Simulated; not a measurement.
# IrC: one candidate of a structure search, part 2 of 2

The task: take a trial cell of IrC to zero force and stress.

DFT PBE+D3(BJ), scalar-relativistic, plane waves, PAW.

### Step 5. Spin check on a coarse mesh

The input, input.yaml:

```yaml
crystal:
  lattice:
    - [3.301193544, 0.0, 0.0]
    - [-1.650596772, 2.8589174719, 0.0]
    - [0.0, 0.0, 5.6024037701]
  atoms:
    - { symbol: Ir, position: [0.0, 0.0, 0.75], spin: 1.0 }
    - { symbol: Ir, position: [0.0, 0.0, 0.25], spin: 1.0 }
    - { symbol: C, position: [0.3333333333, 0.6666666667, 0.75] }
    - { symbol: C, position: [0.6666666667, 0.3333333333, 0.25] }
basis:
  ecutwfc: 420
kpoints:
  mp_grid: { grid: [6, 6, 4] }
hamiltonian:
  xc: pbe
  dispersion: d3bj
scf:
  occupations: { method: gaussian, width: 0.1 }
  lower_state_search: "off"
output:
  forces: true
  stress: true
  eigenvalues: true
  populations: true
magnetization:
  spin_polarized: true
```

Started as:

```
dft run input.yaml --threads 1 --pin off --max-ram 2560MiB --backend cpu --events-out ev --progress --plain --runs-dir out
```

Log, shortened:

```text
[...]
SCF converged after 14 iterations
Magnetization: 0.0000 μB (21.0000 up, 21.0000 down)
Absolute magnetization: 0.0000 μB (∫|ρ↑−ρ↓|, with the PAW one-centre terms)
Spin contamination: 0.0000 ħ² per cell (⟨S²⟩ above its minimum at these occupations)
[...]
        0.000000       0.326283      -0.000000
        0.000000      -0.000000      -0.210236
  P = ⅓ Tr σ = 0.1474 GPa (1.474 kbar)
--- Band table (eV; the first three rows and the last of 42) ---
[... band rows left out ...]
[...]
--- Löwdin populations: 4 sites ---
  site symbol       q [e]    m [muB]
     0     Ir     16.2306    -0.0000
     1     Ir     16.2306    -0.0000
     2      C      4.6186     0.0000
     3      C      4.6186     0.0000
  spilling = 0.007182 (of n_electrons = 42.000000)
```

Wall time 9.7 s (1 thread of Intel Xeon at 2.50GHz (Skylake/Cascade Lake), shared host); peak memory 0.35 GiB.

Site by site:

| atom | Löwdin electrons |
| --- | --- |
| Ir1 | 16.23 |
| Ir2 | 16.23 |
| C3 | 4.62 |
| C4 | 4.62 |

The Löwdin counts miss 0.30 of the 42 electrons, which the atomic orbitals do not span, so they are no charges.

The same cell is solved with trial moments on Ir. The largest site moment that stays is 0.00 μB and the cell's total 0.00 μB. The workflow keeps spin only above 0.25 μB on a site, so the next run goes without spin.

### Step 6. Relaxation on the finer mesh

The end of the coarse run is made exact in the group found at a tolerance of 0.06 Å and reduced to its primitive cell.

The input, input.yaml:

```yaml
crystal:
  lattice:
    - [3.301193544, 0.0, 0.0]
    - [-1.650596772, 2.8589174719, 0.0]
    - [0.0, 0.0, 5.6024037701]
  atoms:
    - { symbol: Ir, position: [0.0, 0.0, 0.75] }
    - { symbol: Ir, position: [0.0, 0.0, 0.25] }
    - { symbol: C, position: [0.3333333333, 0.6666666667, 0.75] }
    - { symbol: C, position: [0.6666666667, 0.3333333333, 0.25] }
basis:
  ecutwfc: 420
kpoints:
  mp_grid: { grid: [18, 18, 8] }
hamiltonian:
  xc: pbe
  dispersion: d3bj
scf:
  occupations: { method: gaussian, width: 0.1 }
output:
  forces: true
  stress: true
  eigenvalues: true
relax:
  adjacent_minimum: "off"
  f_tol: 0.01
  max_steps: 80
  cell: { stress_tol: 0.05 }
```

Started as:

```
dft run input.yaml --threads 1 --pin off --max-ram 2560MiB --backend cpu --events-out ev --progress --plain --runs-dir out
```

Log:

```text
Warning: RAYON_NUM_THREADS=1 ignored (pool sized by the plan → 1); use --threads N
[... 9 set-up lines as earlier in the session ...]
Crystal: 4 atoms, lattice volume = 52.875 Å³
Basis set: ecut = 420 eV, 1051 PW (Γ), exchange–correlation on 48×48×80 points (8 copies of the dense FFT grid, shifted against one another)
Bands: 26, of which v1, the nominal top of the filled ones, is band 21 counted from 1 (20 counted from 0)
[... 1 set-up line as earlier in the session ...]
Space group: P63/mmc (ITA 194), of the structure as read, at distance tolerance 3.8e-5 Å
k-points: 185 of 2592
[... 8 set-up lines as earlier in the session ...]
SCF iter   1: F=—  HF=-24370.925958 eV  |F-HF|=—  |Δ(HF+E_count)|=         —  Δρ=1.13e-2  dr2=6.31e-2  ethr=1.77e-3  ⟨swp⟩=5.9  Hψ=19136  notcnv=0
preconditioner: auto → Kerker (q_TF=auto, 2.626 Å⁻¹)  [metal: Δε(μ)=0.018 eV  Ē_g=8.109 eV  σ=0.100 eV  W_gap=0.10  n_scr=22 (ndim 8)  ℏωp=26.0 eV  f_vac=0.000  D(μ)=0.92/eV (n_scr^D=2)]
SCF iter   2: F=—  HF=-24370.918290 eV  |F-HF|=—  |Δ(HF+E_count)|=   7.67e-3  Δρ=5.89e-3  dr2=1.71e-2  ethr=1.50e-4  ⟨swp⟩=1.0  Hψ=6290  notcnv=0
SCF iter   3: F=—  HF=-24370.916085 eV  |F-HF|=—  |Δ(HF+E_count)|=   2.20e-3  Δρ=6.94e-4  dr2=2.25e-4  ethr=4.07e-5  ⟨swp⟩=2.4  Hψ=7112  notcnv=0
SCF iter   4: F=—  HF=-24370.916115 eV  |F-HF|=—  |Δ(HF+E_count)|=   2.96e-5  Δρ=1.44e-4  dr2=1.57e-5  ethr=5.36e-7  ⟨swp⟩=2.5  Hψ=7241  notcnv=0
SCF iter   5: F=—  HF=-24370.916110 eV  |F-HF|=—  |Δ(HF+E_count)|=   4.40e-6  Δρ=3.39e-5  dr2=6.48e-7  ethr=3.75e-8  ⟨swp⟩=2.3  Hψ=6893  notcnv=0
SCF iter   6: F=-24370.916110 eV  HF=-24370.916110 eV  |F-HF|=3.55e-9  |Δ(HF+E_count)|=   4.05e-8  Δρ=8.10e-6  dr2=3.51e-8  ethr=2.38e-10  ⟨swp⟩=6.0  Hψ=18548  notcnv=0
SCF 1 converged in 6 iterations: F = -24370.916110 eV  dr2 = 3.51e-8
relax step   1: F+E_penalty+E_count = -24370.91611047 eV  Δ(F+E_penalty+E_count) = +0.000e0 eV  max|allowed force component| = 2.961e-16 eV/Å  Δτ_max = 0.0000 Å  P = +0.774 GPa  Ω = 52.875 Å³  (6 SCF iters, dr2 threshold 1.00e-7 eV, accepted)
Crystal: 4 atoms, lattice volume = 52.743 Å³
[... 2 set-up lines as earlier in the session ...]
iter 1 solved again at ethr=4.35e-7 eV; its pass at ethr=3.10e-3 eV (dr2=1.83e-4 eV) is discarded
SCF iter   1: F=—  HF=-24370.916766 eV  |F-HF|=—  |Δ(HF+E_count)|=         —  Δρ=6.20e-4  dr2=1.80e-4  ethr=4.35e-7  ⟨swp⟩=2.4  Hψ=26202  notcnv=0
preconditioner: auto → Kerker (q_TF=auto, 2.627 Å⁻¹)  [metal: Δε(μ)=0.035 eV  Ē_g=8.091 eV  σ=0.100 eV  W_gap=0.19  n_scr=22 (ndim 8)  ℏωp=26.1 eV  f_vac=0.000  D(μ)=0.93/eV (n_scr^D=2)]
SCF iter   2: F=—  HF=-24370.916735 eV  |F-HF|=—  |Δ(HF+E_count)|=   3.06e-5  Δρ=3.57e-4  dr2=6.56e-5  ethr=4.29e-7  ⟨swp⟩=1.0  Hψ=4810  notcnv=0
SCF iter   3: F=—  HF=-24370.916721 eV  |F-HF|=—  |Δ(HF+E_count)|=   1.36e-5  Δρ=4.14e-5  dr2=8.30e-7  ethr=1.56e-7  ⟨swp⟩=2.0  Hψ=7083  notcnv=0
iter 4 did not close the SCF: its close was put off for the readings that it lacked (scf_convergence_deferred on its scf_iter line)
SCF iter   4: F=-24370.916721 eV  HF=-24370.916721 eV  |F-HF|=1.02e-8  |Δ(HF+E_count)|=   4.74e-9  Δρ=9.15e-6  dr2=4.69e-8  ethr=1.98e-9  ⟨swp⟩=2.1  Hψ=6915  notcnv=0
iter 5 did not close the SCF: its close was put off for the readings that it lacked (scf_convergence_deferred on its scf_iter line)
SCF iter   5: F=-24370.916721 eV  HF=-24370.916721 eV  |F-HF|=5.82e-10  |Δ(HF+E_count)|=   1.33e-9  Δρ=2.60e-6  dr2=4.27e-9  ethr=1.12e-10  ⟨swp⟩=2.3  Hψ=7258  notcnv=0
SCF iter   6: F=-24370.916721 eV  HF=-24370.916721 eV  |F-HF|=1.09e-10  |Δ(HF+E_count)|=  4.91e-10  Δρ=7.92e-7  dr2=3.07e-10  ethr=1.02e-11  ⟨swp⟩=1.1  Hψ=12714  notcnv=0
SCF 2 converged in 6 iterations: F = -24370.916721 eV  dr2 = 3.07e-10
relax step   2: F+E_penalty+E_count = -24370.91672141 eV  Δ(F+E_penalty+E_count) = -6.109e-4 eV  max|allowed force component| = 5.366e-16 eV/Å  Δτ_max = 0.0000 Å  P = +0.493 GPa  Ω = 52.743 Å³  energy of the carried Pulay correction = +1.501e-4 eV  (6 SCF iters, dr2 threshold 4.00e-7 eV, accepted)
Crystal: 4 atoms, lattice volume = 52.943 Å³
iter 1 solved again at ethr=4.29e-7 eV; its pass at ethr=3.10e-3 eV (dr2=1.80e-4 eV) is discarded
SCF iter   1: F=—  HF=-24370.916972 eV  |F-HF|=—  |Δ(HF+E_count)|=         —  Δρ=5.37e-4  dr2=1.58e-4  ethr=4.29e-7  ⟨swp⟩=2.5  Hψ=22353  notcnv=0
preconditioner: auto → Kerker (q_TF=auto, 2.625 Å⁻¹)  [metal: Δε(μ)=0.046 eV  Ē_g=8.075 eV  σ=0.100 eV  W_gap=0.25  n_scr=22 (ndim 8)  ℏωp=26.0 eV  f_vac=0.000  D(μ)=0.91/eV (n_scr^D=2)]
SCF iter   2: F=—  HF=-24370.916942 eV  |F-HF|=—  |Δ(HF+E_count)|=   3.00e-5  Δρ=2.59e-4  dr2=3.43e-5  ethr=3.76e-7  ⟨swp⟩=1.1  Hψ=4844  notcnv=0
SCF iter   3: F=—  HF=-24370.916935 eV  |F-HF|=—  |Δ(HF+E_count)|=   6.83e-6  Δρ=5.64e-5  dr2=1.80e-6  ethr=8.17e-8  ⟨swp⟩=1.4  Hψ=5261  notcnv=0
iter 4 did not close the SCF: its close was put off for the readings that it lacked (scf_convergence_deferred on its scf_iter line)
SCF iter   4: F=-24370.916935 eV  HF=-24370.916935 eV  |F-HF|=6.62e-8  |Δ(HF+E_count)|=   1.86e-7  Δρ=1.53e-5  dr2=1.56e-7  ethr=4.28e-9  ⟨swp⟩=2.4  Hψ=6964  notcnv=0
iter 5 did not close the SCF: its close was put off for the readings that it lacked (scf_convergence_deferred on its scf_iter line)
SCF iter   5: F=-24370.916935 eV  HF=-24370.916935 eV  |F-HF|=2.17e-9  |Δ(HF+E_count)|=   1.33e-8  Δρ=3.54e-6  dr2=6.22e-9  ethr=3.71e-10  ⟨swp⟩=2.4  Hψ=6987  notcnv=0
SCF iter   6: F=-24370.916935 eV  HF=-24370.916935 eV  |F-HF|=3.27e-11  |Δ(HF+E_count)|=  9.46e-10  Δρ=4.75e-7  dr2=9.31e-11  ethr=1.48e-11  ⟨swp⟩=1.2  Hψ=12421  notcnv=0
SCF 3 converged in 6 iterations: F = -24370.916935 eV  dr2 = 9.31e-11
relax step   3: F+E_penalty+E_count = -24370.91693483 eV  Δ(F+E_penalty+E_count) = -2.134e-4 eV  max|allowed force component| = 1.614e-15 eV/Å  Δτ_max = 0.0000 Å  P = -0.071 GPa  Ω = 52.943 Å³  energy of the carried Pulay correction = -1.244e-4 eV  (6 SCF iters, dr2 threshold 4.00e-7 eV, accepted)
Crystal: 4 atoms, lattice volume = 52.926 Å³
iter 1 solved again at ethr=6.70e-9 eV; its pass at ethr=3.10e-3 eV (dr2=2.81e-6 eV) is discarded
SCF iter   1: F=—  HF=-24370.916972 eV  |F-HF|=—  |Δ(HF+E_count)|=         —  Δρ=6.53e-5  dr2=2.74e-6  ethr=6.70e-9  ⟨swp⟩=2.1  Hψ=20683  notcnv=0
preconditioner: auto → Kerker (q_TF=auto, 2.625 Å⁻¹)  [metal: Δε(μ)=0.048 eV  Ē_g=8.077 eV  σ=0.100 eV  W_gap=0.26  n_scr=22 (ndim 8)  ℏωp=26.0 eV  f_vac=0.000  D(μ)=0.91/eV (n_scr^D=2)]
SCF iter   2: F=—  HF=-24370.916963 eV  |F-HF|=—  |Δ(HF+E_count)|=   8.80e-6  Δρ=3.21e-5  dr2=6.70e-7  ethr=6.53e-9  ⟨swp⟩=1.1  Hψ=4850  notcnv=0
SCF iter   3: F=—  HF=-24370.916963 eV  |F-HF|=—  |Δ(HF+E_count)|=   1.70e-7  Δρ=5.17e-6  dr2=1.68e-8  ethr=1.59e-9  ⟨swp⟩=2.0  Hψ=6069  notcnv=0
iter 4 did not close the SCF: its close was put off for the readings that it lacked (scf_convergence_deferred on its scf_iter line)
SCF iter   4: F=-24370.916963 eV  HF=-24370.916963 eV  |F-HF|=1.40e-9  |Δ(HF+E_count)|=   3.07e-9  Δρ=1.90e-6  dr2=2.18e-9  ethr=3.99e-11  ⟨swp⟩=2.0  Hψ=6849  notcnv=0
iter 5 did not close the SCF: its close was put off for the readings that it lacked (scf_convergence_deferred on its scf_iter line)
SCF iter   5: F=-24370.916963 eV  HF=-24370.916963 eV  |F-HF|=1.09e-11  |Δ(HF+E_count)|=  1.53e-10  Δρ=2.92e-7  dr2=5.94e-11  ethr=5.19e-12  ⟨swp⟩=2.0  Hψ=6292  notcnv=0
SCF iter   6: F=-24370.916963 eV  HF=-24370.916963 eV  |F-HF|=7.28e-12  |Δ(HF+E_count)|=  2.18e-11  Δρ=4.91e-8  dr2=1.09e-12  ethr=1.00e-12  ⟨swp⟩=1.3  Hψ=10631  notcnv=0
SCF 4 converged in 6 iterations: F = -24370.916963 eV  dr2 = 1.09e-12
relax step   4: F+E_penalty+E_count = -24370.91696297 eV  Δ(F+E_penalty+E_count) = -2.814e-5 eV  max|allowed force component| = 1.388e-16 eV/Å  Δτ_max = 0.0000 Å  P = +0.001 GPa  Ω = 52.926 Å³  energy of the carried Pulay correction = -9.982e-5 eV  (6 SCF iters, dr2 threshold 1.58e-8 eV, accepted)
[... 1 set-up line as earlier in the session ...]
iter 1 solved again at ethr=2.53e-7 eV; its pass at ethr=3.10e-3 eV (dr2=1.06e-4 eV) is discarded
SCF iter   1: F=—  HF=-24370.917076 eV  |F-HF|=—  |Δ(HF+E_count)|=         —  Δρ=1.14e-5  dr2=8.19e-9  ethr=2.53e-7  ⟨swp⟩=3.0  Hψ=29938  notcnv=0
eigensolver tolerance schedule: the retry pair's looser diagonalisation over-reported the residual by 12964.83 of it (diagonalisation noise at an unbounded share of the residual, at the tolerance the schedule requests for it); recorded, not acted on — ethr = c·dr2/N_el stays at c = 1.0e-1
SCF iter   2: F=—  HF=-24370.917066 eV  |F-HF|=—  |Δ(HF+E_count)|=   9.74e-6  Δρ=6.30e-6  dr2=2.57e-9  ethr=1.95e-11  ⟨swp⟩=3.1  Hψ=10720  notcnv=0
SCF iter   3: F=—  HF=-24370.917066 eV  |F-HF|=—  |Δ(HF+E_count)|=   8.60e-9  Δρ=5.59e-7  dr2=6.80e-11  ethr=6.13e-12  ⟨swp⟩=2.0  Hψ=7133  notcnv=0
iter 4 did not close the SCF: its close was put off for the readings that it lacked (scf_convergence_deferred on its scf_iter line)
SCF iter   4: F=-24370.917066 eV  HF=-24370.917066 eV  |F-HF|=0.00e0  |Δ(HF+E_count)|=  1.46e-11  Δρ=2.41e-7  dr2=1.80e-11  ethr=1.00e-12  ⟨swp⟩=1.0  Hψ=4810  notcnv=0
iter 5 did not close the SCF: its close was put off for the readings that it lacked (scf_convergence_deferred on its scf_iter line)
SCF iter   5: F=-24370.917066 eV  HF=-24370.917066 eV  |F-HF|=1.09e-11  |Δ(HF+E_count)|=  3.64e-12  Δρ=2.67e-8  dr2=3.25e-13  ethr=1.00e-12  ⟨swp⟩=1.0  Hψ=4810  notcnv=0
iter 6 did not close the SCF: its close was put off for the readings that it lacked (scf_convergence_deferred on its scf_iter line)
SCF iter   6: F=-24370.917066 eV  HF=-24370.917066 eV  |F-HF|=3.64e-12  |Δ(HF+E_count)|=  1.46e-11  Δρ=7.80e-9  dr2=3.56e-14  ethr=1.00e-12  ⟨swp⟩=1.0  Hψ=4810  notcnv=0
iter 7 did not close the SCF: its close was put off for the readings that it lacked (scf_convergence_deferred on its scf_iter line)
SCF iter   7: F=-24370.917066 eV  HF=-24370.917066 eV  |F-HF|=0.00e0  |Δ(HF+E_count)|=  1.09e-11  Δρ=2.28e-9  dr2=1.82e-15  ethr=1.00e-12  ⟨swp⟩=1.0  Hψ=4810  notcnv=0
SCF iter   8: F=-24370.917066 eV  HF=-24370.917066 eV  |F-HF|=0.00e0  |Δ(HF+E_count)|=  7.28e-12  Δρ=5.79e-10  dr2=1.82e-16  ethr=1.00e-12  ⟨swp⟩=1.1  Hψ=10378  notcnv=0
SCF 5 converged in 8 iterations: F = -24370.917066 eV  dr2 = 1.82e-16
relax step   5: F+E_penalty+E_count = -24370.91706627 eV  Δ(F+E_penalty+E_count) = -1.033e-4 eV  max|allowed force component| = 1.897e-16 eV/Å  Δτ_max = 0.0000 Å  P = +0.002 GPa  Ω = 52.926 Å³  stress off target by 6.02e-3 GPa  SCF on the basis re-selected at this cell (its energy is not comparable with the rows above)  (8 SCF iters)
basis re-selected at this cell: Δ(F+E_penalty+E_count) = -1.033e-4 eV, ΔP = +0.002 GPa vs the last step (what re-selecting the basis moved, of the pressure what is left beyond the Pulay correction that the steps carried, after the strain that the cell walked since its last selection, with what the two solves' SCF thresholds leave and, on support functions, any second-order correction that the steps lacked; it is no measure of the basis error at this ecutwfc). This SCF's stress stands 6.02e-3 GPa from its target on what of the cell is left free (relax.cell.stress_tol is 5.00e-2 GPa) and its largest allowed force component is 1.90e-16 eV/Å (relax.f_tol is 1.00e-2 eV/Å): within both
SCF converged after 8 iterations
Free energy (F): -24370.917066 eV
Harris-Foulkes:  -24370.917066 eV  (|F-HF|=0.00e0)
Internal energy: -24370.912529 eV  (E = F + TS)
E sigma→0 (E₀):  -24370.914798 eV
Entropy (-TS):   -0.004537 eV (-1.134 meV/atom)
Fermi energy:    15.881212 eV
--- Per-component energies (eV) ---
  E_band       = -456.895946
  E_kinetic    = 1413.395973
  E_local      = -3497.155989  (includes V_loc(G=0)·N_el)
  E_nonlocal   = 201.808989
  E_hartree    = 1307.855729
  E_xc         = -628.549750
  E_vxc        = -714.515920  (∫ρ·V_xc dr)
  E_paw        = -18644.406863  (= ΣΔE_a)
  E_vpaw       = -476.140614  (= ΣTr[D̂ρ^β])
  E_aug_tail   = 0.000159  (compensation charges beyond the density's cutoff)
  E_ewald      = -4522.337212
  E_disp       = -1.523565  (pairwise vdW)
  E_smearing   = -0.004537  (= −TS)
  E_closure    = -0.000000  (closes the sum)
  Σ components = -24370.917066   (vs F -24370.917066, Δ=0.00e0)
--- Forces (eV/Å), atoms counted from 1 ---
  atom   1  Ir    -0.00000000     0.00000000     0.00000000
  atom   2  Ir     0.00000000     0.00000000    -0.00000000
  atom   3  C     -0.00000000     0.00000000     0.00000000
  atom   4  C      0.00000000    -0.00000000    -0.00000000
  max |Σ_I F_I| component: 5.55e-17 eV/Å
--- Stress (GPa, compression-positive) ---
        0.006023       0.000000      -0.000000
       -0.000000       0.006023      -0.000000
       -0.000000      -0.000000      -0.004636
  P = ⅓ Tr σ = 0.0025 GPa (0.025 kbar)
--- Band table (eV; the first three rows and the last of 185) ---
  k-point 0: bands = ["-77.3697", "-77.3560", "-34.4803", "-34.4803", "-34.4549", "-34.4549", "-33.9866", "-33.6939", "1.5844", "2.7747", "8.0228", "8.0228", "8.3968", "8.3968", "10.1855", "10.7838", "12.6058", "12.6058", "14.5465", "14.5465", "15.5573", "17.3712", "21.2519", "21.5483", "22.4437", "22.4437"]
  k-point 1: bands = ["-77.3692", "-77.3565", "-34.4793", "-34.4793", "-34.4559", "-34.4559", "-33.9757", "-33.7052", "1.6242", "2.7217", "8.0364", "8.0364", "8.3818", "8.3818", "10.2729", "10.8396", "12.6663", "12.6663", "14.4534", "14.4534", "15.4843", "17.0923", "21.2827", "21.3996", "22.4903", "22.4903"]
  k-point 2: bands = ["-77.3677", "-77.3580", "-34.4766", "-34.4766", "-34.4586", "-34.4586", "-33.9444", "-33.7374", "1.7394", "2.5754", "8.0752", "8.0752", "8.3395", "8.3395", "10.5099", "10.9719", "12.8426", "12.8426", "14.1999", "14.1999", "15.3148", "16.4265", "21.2592", "21.3425", "22.6100", "22.6100"]
  k-point 184: bands = ["-77.3600", "-77.3600", "-34.5355", "-34.5355", "-34.5271", "-34.5271", "-33.8314", "-33.8314", "4.1367", "4.1367", "9.7392", "9.7392", "9.8774", "9.8774", "11.7727", "11.7727", "12.3591", "12.3591", "12.8794", "12.8794", "13.0885", "13.0885", "16.3541", "16.3541", "18.8684", "18.8684"]
--- Relaxed structure (4 steps of the walk, 4 accepted, 1 SCFs on fresh bases) ---
  F+E_penalty+E_count = -24370.91706627 eV   max|allowed force component| = 1.897e-16 eV/Å   (the final SCF, on the basis selected at the relaxed cell)
  cell:  # Å, volume = 52.9261 Å³
    - [3.30645026127107, 8.24379917120812e-33, 3.752116082416316e-20]
    - [-1.653225130635535, 2.863469922610441, -1.876058041208236e-20]
    - [6.367657335401136e-20, -1.916496196443138e-33, 5.590041392176202]
  atoms:
    - { symbol: Ir, position: [-8.787055371266764e-34, -1.0131802211228863e-31, 0.7500000000000002] }
    - { symbol: Ir, position: [8.205590037666414e-32, 8.694667145806329e-32, 0.25000000000000006] }
    - { symbol: C, position: [0.33333333333333337, 0.6666666666666667, 0.7500000000000002] }
    - { symbol: C, position: [0.6666666666666667, 0.33333333333333337, 0.25000000000000006] }
```

Wall time 1.9 min (1 thread of Intel Xeon at 2.50GHz (Skylake/Cascade Lake), shared host); peak memory 0.51 GiB.

The steps of the relaxation:

```csv
step,energy from step 1 (eV/cell),largest force component (eV/Å),pressure (GPa),volume (Å³)
1,0.0000,0.0000,0.77,52.87
2,-0.0006,0.0000,0.49,52.74
3,-0.0008,0.0000,-0.07,52.94
4,-0.0009,0.0000,0.00,52.93
5,-0.0010,0.0000,0.00,52.93
```

Step 1 is the start. Step 5 repeats the geometry before it on a plane-wave basis chosen anew for that cell, so its energy need not be comparable with the rows above.

|  | before | after | change |
| --- | --- | --- | --- |
| a (Å) | 3.301 | 3.306 | +0.2 % |
| b (Å) | 3.301 | 3.306 | +0.2 % |
| c (Å) | 5.602 | 5.590 | -0.2 % |
| volume (Å³/atom) | 13.22 | 13.23 | +0.1 % |
| shortest distance (Å) | 1.906 | 1.909 | +0.2 % |
| space group (0.01 Å) | P6_3/mmc | P6_3/mmc | same |

The run keeps the 24 symmetry operations of the start, so it could not have lowered the symmetry.

### Step 7. Outcome

What follows sums up all 2 parts. Changes of volume or cell count from the first structure of part 1.

| quantity | value |
| --- | --- |
| symmetry at the end (tolerance 0.05 Å) | space group P6_3/mmc (No. 194) |
| conventional cell | a = 3.306 Å, b = 3.306 Å, c = 5.590 Å, α = 90.00°, β = 90.00°, γ = 120.00° |
| volume | 13.23 Å³/atom |
| energy over the elements | +0.83 eV/atom |
| gap on the mesh | none (metal) |

The space group P6_3/mmc (No. 194) is kept, and the volume per atom shrinks by 41.4 % from the first guess. With a positive formation energy it can't be a ground state. No finished test with a distortion of lower symmetry is shown, so the end may be a saddle point. Spin-orbit coupling is left out for Ir. Other magnetic orders were not searched.
